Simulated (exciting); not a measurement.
Wanted: the native input for an exciting sodium run.

```
Task                                     : single point
Functional                               : PBEsol
Potentials or basis                      : all-electron LAPW+lo, shipped species files, valence relativity iora*
rgkmax                                   : 9
k mesh                                   : 11 × 11 × 6
Occupations                              : fermi-dirac, width 0.05 eV
Spin                                     : no spin polarisation
gmaxvr (cutoff of density and potential) : 14 1/bohr
lmaxapw (and lmaxmat)                    : 10
lmaxvr                                   : 8
nempty                                   : 18
Valence relativity                       : iora*
epsengy                                  : 1e-05 Ha
epspot                                   : 1e-05 Ha
maxscl                                   : 60
Muffin-tin radii                         : Rh 2.3, Ru 2.3 bohr
```

RuRh:

```
Rh Ru
1.0
     2.70942    0.00000    0.00000
    -1.35471    2.34642    0.00000
     0.00000    0.00000    4.29837
Rh Ru
1 1
Direct
  0.66667 0.33333 0.00000
  0.00000 0.00000 0.50000
```

The cell comes from a database or a generator and needn't be the stable form of this composition.

The input as run:

input.xml

```xml
<input>
  <title>RuRh</title>
  <structure speciespath="./" tshift="false">
    <crystal scale="1">
      <basevect>5.120052347826 0.000000000000 0.000000000000</basevect>
      <basevect>-2.560026174008 4.434095401985 0.000000000000</basevect>
      <basevect>0.000000000000 0.000000000000 8.122738491828</basevect>
    </crystal>
    <species speciesfile="Rh.xml" rmt="2.3">
      <atom coord="0.666666666700 0.333333333300 0.000000000000"/>
    </species>
    <species speciesfile="Ru.xml" rmt="2.3">
      <atom coord="0.000000000000 0.000000000000 0.500000000000"/>
    </species>
  </structure>
  <groundstate do="fromscratch" ngridk="11 11 6" rgkmax="9" gmaxvr="14" lmaxapw="10" lmaxmat="10" lmaxvr="8" xctype="GGA_PBE_SOL" stype="Fermi Dirac" swidth="0.00183747" nempty="18" ValenceRelativity="iora*" epsengy="1e-05" epspot="1e-05" maxscl="60" tforce="true" outputlevel="normal"/>
</input>
```

Potentials or basis: all-electron LAPW+lo, shipped species files, valence relativity iora*.

The run is started by

```console
$ OMP_NUM_THREADS=1 exciting_smp
```

Results of the run:

* Band gap on the k mesh: none (metal or under the smearing width)
* All electrons inside the program's atomic spheres: Rh 43.22; Ru 42.01 (radii Rh 2.3, Ru 2.3 bohr)

Caveat: the log's total energy holds no entropy term; the free energy is that total less TS from the occupations.

It took 120 s on 1 thread of Arm Neoverse V1 (shared host), peak memory 0.13 GiB.
